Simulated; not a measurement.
# SrMg: response to strain

SrMg is deformed so: zz strain of +2 %. What stress and forces result, by LAPW, PAW and all-electron datasets made for the crystal?

Computed with an electronic-structure code (DFT LDA, scalar-relativistic, unless a step's input says otherwise).

### Step 1. The system as given

The structure is cubic, space group Pm-3m (No. 221). Conventional cell: a = 3.900 Å, b = 3.900 Å, c = 3.900 Å, α = 90.00°, β = 90.00°, γ = 90.00°. Sr (site symmetry m-3m) has 8 Mg at 3.38 Å as nearest neighbours. Around Mg (site symmetry m-3m) lie 8 Sr at 3.38 Å.

Structure file:

```cif
data_structure
_symmetry_space_group_name_H-M 'P 1'
_symmetry_Int_Tables_number 1
_cell_length_a 3.9000
_cell_length_b 3.9000
_cell_length_c 3.9000
_cell_angle_alpha 90.000
_cell_angle_beta 90.000
_cell_angle_gamma 90.000
_cell_volume 59.32
loop_
_atom_site_label
_atom_site_type_symbol
_atom_site_fract_x
_atom_site_fract_y
_atom_site_fract_z
_atom_site_occupancy
Sr1 Sr 0.50000 0.50000 0.50000 1
Mg1 Mg 0.00000 0.00000 0.00000 1
```

Atoms are numbered in the order of the input: Sr1, Mg2.

### Step 2. After the deformation

Space group Pm-3m before, P4/mmm after.

### Step 3. Full-potential LAPW

input.yaml

```yaml
crystal:
  lattice:
    - [3.9, 0.0, 0.0]
    - [0.0, 3.9, 0.0]
    - [0.0, 0.0, 3.978]
  atoms:
    - { symbol: Sr, position: [0.5, 0.5, 0.5] }
    - { symbol: Mg, position: [0.0, 0.0, 0.0] }
kpoints:
  mp_grid: { grid: [9, 9, 9] }
  band_path:
    path:
      - [0.0, 0.0, 0.0]
      - [0.0, 0.5, 0.0]
      - [0.5, 0.5, 0.0]
      - [0.0, 0.0, 0.0]
      - [0.0, 0.0, 0.5]
      - [0.0, 0.5, 0.5]
      - [0.5, 0.5, 0.5]
      - [0.0, 0.0, 0.5]
      - [0.0, 0.5, 0.0]
    npoints: 5
scf:
  occupations: { method: fermi_dirac, width: 0.05 }
hamiltonian:
  xc: lda
  pseudopotentials: { kind: all_electron, lapw: { basis_error: 0.0005 } }
output:
  forces: true
  stress: true
  eigenvalues: true
```

Launch:

```
$ dft run input.yaml --threads 1 --pin off --max-ram 3072MiB --backend cpu --events-out ev --progress --plain --runs-dir out
```

The log of the run, cut to the lines that bear on the results:

```text
LAPW: plane waves up to 5.577 Å⁻¹, error target 5.0e-4 eV per atom; small_component_spin mean_spin; Mg in spheres of 1.591 Å, 10 of its electrons in bands, Dirac shells []; Sr in spheres of 1.809 Å, 20 of its electrons in bands, Dirac shells []
[...]
Pseudopotentials: kind: all_electron
Pseudopotential: Sr, LAPW, valence charge 20, Koelling and Harmon's equation, gaussian nucleus
Pseudopotential: Mg, LAPW, valence charge 10, Koelling and Harmon's equation, gaussian nucleus
Functional definition: SPW92
[...]
Crystal: 2 atoms, lattice volume = 60.505 Å³
Basis set: ecut = 118.50448417128715 eV, 179 PW (Γ), exchange–correlation at level 2
Bands: 19, of which v1, the nominal top of the filled ones, is band 15 counted from 1 (14 counted from 0)
Symmetry: 16 space group operations
Space group: P4/mmm (ITA 123), of the structure as read, at distance tolerance 3.9e-5 Å
k-points: 75 of 729
[...]
SCF iter   1: F=—  HF=-91848.698454 eV  |F-HF|=—  |Δ(HF+E_count)|=         —  Δρ=5.95e-3  dr2=2.39e-2  ethr=7.91e-5  ⟨swp⟩=3.2  Hψ=9563  notcnv=0
[...]
SCF iter   9: F=-91848.681783 eV  HF=-91848.681783 eV  |F-HF|=4.69e-9  |Δ(HF+E_count)|=   7.88e-8  Δρ=3.48e-6  dr2=1.79e-8  ethr=4.99e-10  ⟨swp⟩=2.1  Hψ=4313  notcnv=0
[...]
NSCF: frozen V_eff on 41 k-points
SCF converged after 9 iterations
Free energy (F): -91848.681783 eV
[...]
E sigma→0 (E₀):  -91848.675719 eV
Entropy (-TS):   -0.012128 eV (-6.064 meV/atom)
Fermi energy:    7.503783 eV
[...]
--- Forces (eV/Å), atoms counted from 1 ---
  atom   1  Sr     0.00000000    -0.00000000    -0.00000000
  atom   2  Mg    -0.00000000     0.00000000     0.00000000
[...]
--- Stress (GPa, compression-positive) ---
        2.856438      -0.000000      -0.000000
       -0.000000       2.856438      -0.000000
       -0.000000      -0.000000       2.583882
  P = ⅓ Tr σ = 2.7656 GPa (27.656 kbar)
--- Band table (eV; the first three rows and the last of 75) ---
  k-point 0: bands = ["-115.1031", "-115.1015", "-115.1001", "-115.0992", "-115.0992", "-67.5923", "-35.0141", "-35.0133", "-35.0133", "-28.0060", "-9.9950", "-9.9780", "-9.9780", "2.2757", "8.1106", "8.1634", "11.6061", "11.9431", "11.9431"]
[...]
```

Wall time 6 s (1 thread of Intel Xeon 6975P-C (Granite Rapids), shared host); peak memory 0.34 GiB.

This run gives: pressure 2.77 GPa; no gap.

### Step 4. Frozen-core PAW

input.yaml

```yaml
crystal:
  lattice:
    - [3.9, 0.0, 0.0]
    - [0.0, 3.9, 0.0]
    - [0.0, 0.0, 3.978]
  atoms:
    - { symbol: Sr, position: [0.5, 0.5, 0.5] }
    - { symbol: Mg, position: [0.0, 0.0, 0.0] }
kpoints:
  mp_grid: { grid: [9, 9, 9] }
scf:
  occupations: { method: fermi_dirac, width: 0.05 }
hamiltonian:
  xc: lda
  pseudopotentials: { kind: paw }
output:
  forces: true
  stress: true
  eigenvalues: true
  efg: { contact_densities: true }
  write_density: true
  write_potential: true
  elf: true
  volumetric_format: npy
```

Launch:

```
$ dft run input.yaml --threads 1 --pin off --max-ram 3072MiB --backend cpu --events-out ev --progress --plain --runs-dir out
```

The log of the run, cut to the lines that bear on the results:

```text
Sr: output.efg is read without spin–orbit coupling, which moves field gradients at and beside such atoms by some per cent and up to a factor of two; PAW files take it under magnetization.noncollinear and magnetization.spin_orbit
[...]
Pseudopotentials: kind: paw
Pseudopotential: Sr, paw, valence charge 10, recommended cutoff 420 eV (normal)
Pseudopotential: Mg, paw, valence charge 10, recommended cutoff 420 eV (normal)
[... 1 set-up line as earlier in the session ...]
[...]
Crystal: 2 atoms, lattice volume = 60.505 Å³
Basis set: ecut = 420 eV, 1197 PW (Γ)
Bands: 14, of which v1, the nominal top of the filled ones, is band 10 counted from 1 (9 counted from 0)
[... 2 set-up lines as earlier in the session ...]
k-points: 75 of 729
[...]
--- Forces (eV/Å), atoms counted from 1 ---
  atom   1  Sr     0.00000000    -0.00000000    -0.00000000
  atom   2  Mg     0.00000000    -0.00000000    -0.00000000
[...]
--- Stress (GPa, compression-positive) ---
        2.849734      -0.000000      -0.000000
       -0.000000       2.849734      -0.000000
       -0.000000      -0.000000       2.576787
  P = ⅓ Tr σ = 2.7588 GPa (27.588 kbar)
--- PAW observables at the nuclei: V_zz in 10²¹ V/m², potentials from the cell's mean, atoms counted from 1 ---
  atom   1  Sr V_zz =    -0.451651   η = 0.0000   by run symmetry: allowed
            electrostatic potential = -5506.788317 V   contact ρ = 399283.938306 e/Å³
  atom   2  Mg V_zz =    +0.002714   η = 0.0000   by run symmetry: allowed
            electrostatic potential = -1100.499112 V   contact ρ = 7720.922057 e/Å³
--- Band table (eV; the first three rows and the last of 75) ---
  k-point 0: bands = ["-68.3181", "-35.7473", "-35.7464", "-35.7464", "-28.7285", "-10.7159", "-10.6989", "-10.6989", "1.5564", "7.3915", "7.4443", "10.8855", "11.2225", "11.2225"]
[...]
```

It took 2.8 s on 1 thread of Intel Xeon 6975P-C (Granite Rapids), shared host; peak memory 0.4 GiB.

This run gives: pressure 2.76 GPa; no gap; Vzz Sr1 -0.45 (η = 0.00), Mg2 0 (by symmetry or below 0.004) (10²¹ V/m²).

Density in a lattice plane of the grid's cell (edges 3.90 and 3.98 Å, at 0.000 of the third edge), which holds Mg.

Ten even steps from '0' (0.05 e/Å³) to '9' (31.36 e/Å³):
```
753100000000000000000135
321000000000000000000012
000000000000000000000000
000000000000000000000000
000000000000000000000000
000000000000000000000000
000000000000000000000000
000000000000000000000000
000000000000000000000000
000000000000000000000000
000000000000000000000000
000000000000000000000000
000000000000000000000000
000000000000000000000000
000000000000000000000000
000000000000000000000000
000000000000000000000000
321000000000000000000012
753100000000000000000135
974100000000000000000147
```
Columns run along the first of these edges and rows up along the second, over one cell in 24 and 20 even steps from the bottom left corner. Atoms in the plane (fractional): Mg at (0.00, 0.00).

ELF in the same plane.

Values, 12 rows by 12 columns:
```
0.37 0.42 0.20 0.10 0.55 0.69 0.68 0.69 0.55 0.10 0.20 0.42
0.28 0.19 0.09 0.29 0.59 0.62 0.60 0.62 0.59 0.29 0.09 0.19
0.07 0.12 0.30 0.55 0.54 0.47 0.42 0.47 0.54 0.55 0.30 0.12
0.55 0.57 0.60 0.55 0.40 0.28 0.23 0.28 0.40 0.55 0.60 0.57
0.71 0.69 0.62 0.47 0.28 0.15 0.12 0.15 0.28 0.47 0.62 0.69
0.71 0.68 0.60 0.42 0.23 0.12 0.08 0.12 0.23 0.42 0.60 0.68
0.71 0.69 0.62 0.47 0.28 0.15 0.12 0.15 0.28 0.47 0.62 0.69
0.55 0.57 0.60 0.55 0.40 0.28 0.23 0.28 0.40 0.55 0.60 0.57
0.07 0.12 0.30 0.55 0.54 0.47 0.42 0.47 0.54 0.55 0.30 0.12
0.28 0.19 0.09 0.29 0.59 0.62 0.60 0.62 0.59 0.29 0.09 0.19
0.37 0.42 0.20 0.10 0.55 0.69 0.68 0.69 0.55 0.10 0.20 0.42
0.18 0.36 0.30 0.06 0.51 0.71 0.71 0.71 0.51 0.06 0.30 0.36
```
Columns run along the first of these edges and rows up along the second, over one cell in 12 and 12 even steps from the bottom left corner. Atoms in the plane (fractional): Mg at (0.00, 0.00).

Both are smooth fields of the valence electrons: close to the nuclei they are not physical.

The highest ELF values outside the cores: 0.72 between the atoms, 1.8 Å from Mg.

### Step 5. Datasets made for this crystal

Edit input.yaml of step 4 so:

```diff
@@ -14,3 +14,3 @@
   xc: lda
-  pseudopotentials: { kind: paw }
+  pseudopotentials: { kind: all_electron, datasets: crystal }
 output:
@@ -20,5 +20 @@
   efg: { contact_densities: true }
-  write_density: true
-  write_potential: true
-  elf: true
-  volumetric_format: npy
```

Launch:

```
$ dft run input.yaml --threads 1 --pin off --max-ram 3072MiB --backend cpu --events-out ev --progress --plain --runs-dir out
```

The log of the run, cut to the lines that bear on the results:

```text
[...]
band count auto-derived: 13 (N_el = 12.0; filled up to band 6; 10 by the electrons, moments and atoms)
Sr: output.efg is read without spin–orbit coupling, which moves field gradients at and beside such atoms by some per cent and up to a factor of two; PAW files take it under magnetization.noncollinear and magnetization.spin_orbit
[...]
[... 1 set-up line as earlier in the session ...]
Pseudopotential: Sr, paw, valence charge 10, recommended cutoff 220 eV (normal), Koelling and Harmon's equation, gaussian nucleus
Pseudopotential: Mg, paw, valence charge 2, recommended cutoff 220 eV (normal), Koelling and Harmon's equation, gaussian nucleus
[... 1 set-up line as earlier in the session ...]
[...]
Crystal: 2 atoms, lattice volume = 60.505 Å³
Basis set: ecut = 220 eV, 461 PW (Γ)
Bands: 13, of which v1, the nominal top of the filled ones, is band 6 counted from 1 (5 counted from 0)
[... 1 set-up line as earlier in the session ...]
[...]
--- Forces (eV/Å), atoms counted from 1 ---
  atom   1  Sr     0.00000000    -0.00000000    -0.00000000
  atom   2  Mg    -0.00000000     0.00000000     0.00000000
[...]
--- Stress (GPa, compression-positive) ---
        2.854306      -0.000000       0.000000
       -0.000000       2.854306      -0.000000
        0.000000      -0.000000       2.581915
  P = ⅓ Tr σ = 2.7635 GPa (27.635 kbar)
--- PAW observables at the nuclei: V_zz in 10²¹ V/m², potentials from the cell's mean, atoms counted from 1 ---
  atom   1  Sr V_zz =    -0.451353   η = 0.0000   by run symmetry: allowed
            electrostatic potential = -5502.661167 V   contact ρ = 399346.609360 e/Å³
  atom   2  Mg V_zz =    +0.002330   η = 0.0000   by run symmetry: allowed
            electrostatic potential = -1098.537556 V   contact ρ = 7725.219937 e/Å³
--- Band table (eV; the first three rows and the last of 75) ---
  k-point 0: bands = ["-28.0062", "-9.9951", "-9.9782", "-9.9782", "2.2757", "8.1106", "8.1634", "11.6061", "11.9431", "11.9431", "12.4721"]
[...]
```

It took 3.2 s on 1 thread of Intel Xeon 6975P-C (Granite Rapids), shared host; peak memory 0.41 GiB.

This run gives: pressure 2.76 GPa; no gap; Vzz Sr1 -0.45 (η = 0.00), Mg2 0 (by symmetry or below 0.004) (10²¹ V/m²).

### Step 6. Side by side

Stress (GPa, compression positive):

| method | xx | yy | zz | yz | xz | xy |
| --- | --- | --- | --- | --- | --- | --- |
| LAPW | 2.86 | 2.86 | 2.58 | 0.00 | 0.00 | 0.00 |
| PAW | 2.85 | 2.85 | 2.58 | 0.00 | 0.00 | 0.00 |
| crystal datasets | 2.85 | 2.85 | 2.58 | 0.00 | 0.00 | 0.00 |

| method | pressure (GPa) | Vzz Sr1 (10²¹ V/m²) | SCF cycles, all passes |
| --- | --- | --- | --- |
| LAPW | 2.77 | – | 9 |
| PAW | 2.76 | -0.45 | 6 |
| crystal datasets | 2.76 | -0.45 | 6 |

### Step 7. What came out

| quantity | value |
| --- | --- |
| pressure | LAPW 2.77, PAW 2.76, crystal datasets 2.76 GPa |
| largest shear or deviatoric stress (LAPW) | 0.18 GPa |

What this shows: The largest part of the stress beyond the pressure is 0.18 GPa in size, in the zz component; the atoms are carried along and not relaxed. No run of the undeformed cell stands beside it, so the pressure holds what the given cell had before the change. PAW: stress within 0.01 GPa of LAPW. Crystal datasets: stress within 0.01 GPa of LAPW.
